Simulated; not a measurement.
# SrTl: response to strain

Aim: deform SrTl (equal xx and yy strain of -2 %) and compute stress, forces and field gradients with LAPW, PAW and all-electron datasets made for the crystal.

Program: an electronic-structure code. Level of theory: DFT LDA, scalar-relativistic. These are calculated values, not measurements.

## (1) The system as given

It takes space group Pm-3m (No. 221, cubic). Conventional cell: a = 4.032 Å, b = 4.032 Å, c = 4.032 Å, α = 90.00°, β = 90.00°, γ = 90.00°. Around Sr (site symmetry m-3m) lie 8 Tl at 3.49 Å. Around Tl (site symmetry m-3m) lie 8 Sr at 3.49 Å.

Coordinates:

```cif
data_structure
_symmetry_space_group_name_H-M 'P 1'
_symmetry_Int_Tables_number 1
_cell_length_a 4.0320
_cell_length_b 4.0320
_cell_length_c 4.0320
_cell_angle_alpha 90.000
_cell_angle_beta 90.000
_cell_angle_gamma 90.000
_cell_volume 65.55
loop_
_atom_site_label
_atom_site_type_symbol
_atom_site_fract_x
_atom_site_fract_y
_atom_site_fract_z
_atom_site_occupancy
Sr1 Sr 0.00000 0.00000 0.00000 1
Tl1 Tl 0.50000 0.50000 0.50000 1
```

Atoms are numbered in the order of the input: Sr1, Tl2.

## (2) The deformed structure

Space group Pm-3m before, P4/mmm after.

## (3) Full-potential LAPW

The input, input.yaml:

```yaml
crystal:
  lattice:
    - [3.95136, 0.0, 0.0]
    - [0.0, 3.95136, 0.0]
    - [0.0, 0.0, 4.032]
  atoms:
    - { symbol: Sr, position: [0.0, 0.0, 0.0] }
    - { symbol: Tl, position: [0.5, 0.5, 0.5] }
kpoints:
  mp_grid: { grid: [8, 8, 8] }
  band_path:
    path:
      - [0.0, 0.0, 0.0]
      - [0.0, 0.5, 0.0]
      - [0.5, 0.5, 0.0]
      - [0.0, 0.0, 0.0]
      - [0.0, 0.0, 0.5]
      - [0.0, 0.5, 0.5]
      - [0.5, 0.5, 0.5]
      - [0.0, 0.0, 0.5]
      - [0.0, 0.5, 0.0]
    npoints: 5
scf:
  occupations: { method: fermi_dirac, width: 0.05 }
hamiltonian:
  xc: lda
  pseudopotentials: { kind: all_electron, lapw: { basis_error: 0.0005 } }
output:
  forces: true
  stress: true
  eigenvalues: true
```

On the command line:

```
> dft run input.yaml --threads 1 --pin off --max-ram 3072MiB --backend cpu --events-out ev --progress --plain --runs-dir out
```

The program printed, shortened:

```text
LAPW: plane waves up to 6.323 Å⁻¹, error target 5.0e-4 eV per atom; small_component_spin mean_spin; Sr in spheres of 1.621 Å, 26 of its electrons in bands, Dirac shells []; Tl in spheres of 1.824 Å, 35 of its electrons in bands, Dirac shells []
[...]
Pseudopotentials: kind: all_electron
Pseudopotential: Sr, LAPW, valence charge 26, Koelling and Harmon's equation, gaussian nucleus
Pseudopotential: Tl, LAPW, valence charge 35, Koelling and Harmon's equation, gaussian nucleus
Functional definition: SPW92
[...]
Crystal: 2 atoms, lattice volume = 62.953 Å³
Basis set: ecut = 152.34110788681036 eV, 253 PW (Γ), exchange–correlation at level 2
Bands: 37, of which v1, the nominal top of the filled ones, is band 31 counted from 1 (30 counted from 0)
Symmetry: 16 space group operations
Space group: P4/mmm (ITA 123), of the structure as read, at distance tolerance 4.0e-5 Å
k-points: 75 of 512
[...]
SCF iter   1: F=—  HF=-636899.351828 eV  |F-HF|=—  |Δ(HF+E_count)|=         —  Δρ=5.93e-3  dr2=3.86e-2  ethr=6.34e-5  ⟨swp⟩=3.2  Hψ=17246  notcnv=0
[...]
SCF iter   9: F=-636899.270688 eV  HF=-636899.270688 eV  |F-HF|=1.85e-8  |Δ(HF+E_count)|=   2.90e-7  Δρ=8.25e-6  dr2=2.87e-8  ethr=1.88e-10  ⟨swp⟩=2.0  Hψ=8451  notcnv=0
[...]
NSCF: frozen V_eff on 41 k-points
SCF converged after 9 iterations
Free energy (F): -636899.270688 eV
[...]
E sigma→0 (E₀):  -636899.263924 eV
Entropy (-TS):   -0.013527 eV (-6.764 meV/atom)
Fermi energy:    12.346930 eV
[...]
--- Forces (eV/Å), atoms counted from 1 ---
  atom   1  Sr     0.00000000     0.00000000     0.00000000
  atom   2  Tl     0.00000000     0.00000000     0.00000000
[...]
--- Stress (GPa, compression-positive) ---
       -0.578500       0.000000       0.000000
        0.000000      -0.578500       0.000000
        0.000000       0.000000      -0.907825
  P = ⅓ Tr σ = -0.6883 GPa (-6.883 kbar)
--- Band table (eV; the first three rows and the last of 75) ---
[...]
```

Run time: 22 s. Hardware: 1 thread of Intel Xeon Platinum 8375C at 2.90GHz (Ice Lake), shared host; peak memory 0.45 GiB.

Read from it: pressure -0.69 GPa; no gap.

## (4) Frozen-core PAW

The input, input.yaml:

```yaml
crystal:
  lattice:
    - [3.95136, 0.0, 0.0]
    - [0.0, 3.95136, 0.0]
    - [0.0, 0.0, 4.032]
  atoms:
    - { symbol: Sr, position: [0.0, 0.0, 0.0] }
    - { symbol: Tl, position: [0.5, 0.5, 0.5] }
kpoints:
  mp_grid: { grid: [8, 8, 8] }
scf:
  occupations: { method: fermi_dirac, width: 0.05 }
hamiltonian:
  xc: lda
  pseudopotentials: { kind: paw }
output:
  forces: true
  stress: true
  eigenvalues: true
  efg: { contact_densities: true }
```

On the command line:

```
> dft run input.yaml --threads 1 --pin off --max-ram 3072MiB --backend cpu --events-out ev --progress --plain --runs-dir out
```

The program printed, shortened:

```text
Sr, Tl: output.efg is read without spin–orbit coupling, which moves field gradients at and beside such atoms by some per cent and up to a factor of two; PAW files take it under magnetization.noncollinear and magnetization.spin_orbit
[...]
Pseudopotentials: kind: paw
Pseudopotential: Sr, paw, valence charge 10, recommended cutoff 420 eV (normal)
Pseudopotential: Tl, paw, valence charge 13, recommended cutoff 420 eV (normal)
[... 1 set-up line as earlier in the session ...]
[...]
Crystal: 2 atoms, lattice volume = 62.953 Å³
Basis set: ecut = 420 eV, 1229 PW (Γ)
Bands: 16, of which v1, the nominal top of the filled ones, is band 12 counted from 1 (11 counted from 0)
[... 2 set-up lines as earlier in the session ...]
k-points: 75 of 512
[...]
  atom   1  Sr     0.00000000     0.00000000     0.00000000
  atom   2  Tl     0.00000000     0.00000000     0.00000000
[...]
--- Stress (GPa, compression-positive) ---
       -0.579846       0.000000       0.000000
        0.000000      -0.579846       0.000000
        0.000000       0.000000      -0.909864
  P = ⅓ Tr σ = -0.6899 GPa (-6.899 kbar)
--- PAW observables at the nuclei: V_zz in 10²¹ V/m², potentials from the cell's mean, atoms counted from 1 ---
  atom   1  Sr V_zz =    -0.194736   η = 0.0000   by run symmetry: allowed
            electrostatic potential = -5511.511776 V   contact ρ = 399276.695842 e/Å³
  atom   2  Tl V_zz =    -2.524484   η = 0.0000   by run symmetry: allowed
            electrostatic potential = -17132.532332 V   contact ρ = 15225142.946606 e/Å³
--- Band table (eV; the first three rows and the last of 75) ---
  k-point 0: bands = ["-26.3944", "-8.3811", "-8.3651", "-8.3651", "-2.2720", "-2.2571", "-2.1272", "-2.1272", "-2.1204", "1.1150", "10.4002", "10.4254", "11.9460", "12.2680", "12.2680", "13.9002"]
[...]
```

Wall time 5 s (1 thread of Intel Xeon Platinum 8375C at 2.90GHz (Ice Lake), shared host); peak memory 0.45 GiB.

Result: pressure -0.69 GPa; no gap; Vzz Sr1 -0.19 (η = 0.00), Tl2 -2.52 (η = 0.00) (10²¹ V/m²).

## (5) All-electron PAW on datasets made for the crystal

input.yaml: that of step 4 with these lines changed.

```diff
@@ -14,3 +14,3 @@
   xc: lda
-  pseudopotentials: { kind: paw }
+  pseudopotentials: { kind: all_electron, datasets: crystal }
 output:
```

On the command line:

```
> dft run input.yaml --threads 1 --pin off --max-ram 3072MiB --backend cpu --events-out ev --progress --plain --runs-dir out
```

The program printed, shortened:

```text
[...]
band count auto-derived: 18 (N_el = 23.0; filled up to band 12; 16 by the electrons, moments and atoms)
Sr, Tl: output.efg is read without spin–orbit coupling, which moves field gradients at and beside such atoms by some per cent and up to a factor of two; PAW files take it under magnetization.noncollinear and magnetization.spin_orbit
[...]
[... 1 set-up line as earlier in the session ...]
Pseudopotential: Sr, paw, valence charge 10, recommended cutoff 240 eV (normal), Koelling and Harmon's equation, gaussian nucleus
Pseudopotential: Tl, paw, valence charge 13, recommended cutoff 240 eV (normal), Koelling and Harmon's equation, gaussian nucleus
[... 1 set-up line as earlier in the session ...]
[...]
Crystal: 2 atoms, lattice volume = 62.953 Å³
Basis set: ecut = 240 eV, 503 PW (Γ)
Bands: 18, of which v1, the nominal top of the filled ones, is band 12 counted from 1 (11 counted from 0)
[...]
--- Forces (eV/Å), atoms counted from 1 ---
  atom   1  Sr     0.00000000     0.00000000     0.00000000
  atom   2  Tl     0.00000000    -0.00000000     0.00000000
[...]
--- Stress (GPa, compression-positive) ---
       -0.578961       0.000000       0.000000
        0.000000      -0.578961       0.000000
        0.000000       0.000000      -0.908068
  P = ⅓ Tr σ = -0.6887 GPa (-6.887 kbar)
--- PAW observables at the nuclei: V_zz in 10²¹ V/m², potentials from the cell's mean, atoms counted from 1 ---
  atom   1  Sr V_zz =    -0.192115   η = 0.0000   by run symmetry: allowed
            electrostatic potential = -5507.393124 V   contact ρ = 399338.947998 e/Å³
  atom   2  Tl V_zz =    -2.513298   η = 0.0000   by run symmetry: allowed
            electrostatic potential = -17126.058448 V   contact ρ = 15214641.769819 e/Å³
--- Band table (eV; the first three rows and the last of 75) ---
  k-point 0: bands = ["-23.2330", "-5.2213", "-5.2053", "-5.2053", "0.8913", "0.9059", "1.0367", "1.0367", "1.0437", "4.2747", "13.5587", "13.5838", "15.1033", "15.4254", "15.4254", "17.0611"]
[...]
```

Run time: 9.4 s. Hardware: 1 thread of Intel Xeon Platinum 8375C at 2.90GHz (Ice Lake), shared host; peak memory 0.51 GiB.

Result: pressure -0.69 GPa; no gap; Vzz Sr1 -0.19 (η = 0.00), Tl2 -2.51 (η = 0.00) (10²¹ V/m²).

## (6) Stress and forces compared

Stress (GPa, compression positive):

```
          method     xx     yy     zz    yz    xz    xy
            LAPW  -0.58  -0.58  -0.91  0.00  0.00  0.00
             PAW  -0.58  -0.58  -0.91  0.00  0.00  0.00
crystal datasets  -0.58  -0.58  -0.91  0.00  0.00  0.00
```

```
          method  pressure (GPa)  Vzz Sr1 (10²¹ V/m²)  Vzz Tl2 (10²¹ V/m²)  SCF cycles, all passes
            LAPW           -0.69                    –                    –                       9
             PAW           -0.69                -0.19                -2.52                       6
crystal datasets           -0.69                -0.19                -2.51                       9
```

## (7) Results

```
                                 quantity                                              value
                                 pressure  LAPW -0.69, PAW -0.69, crystal datasets -0.69 GPa
largest shear or deviatoric stress (LAPW)                                           0.22 GPa
```

In words: The largest part of the stress beyond the pressure is 0.22 GPa in size, in the zz component; the atoms are carried along and not relaxed. No run of the undeformed cell stands beside it, so the pressure holds what the given cell had before the change. PAW: stress within 0.01 GPa of LAPW. Crystal datasets: stress within 0.01 GPa of LAPW. Spin-orbit coupling is left out, though the cell holds Tl; in elements this heavy it can shift bands and gaps by tenths of an eV.
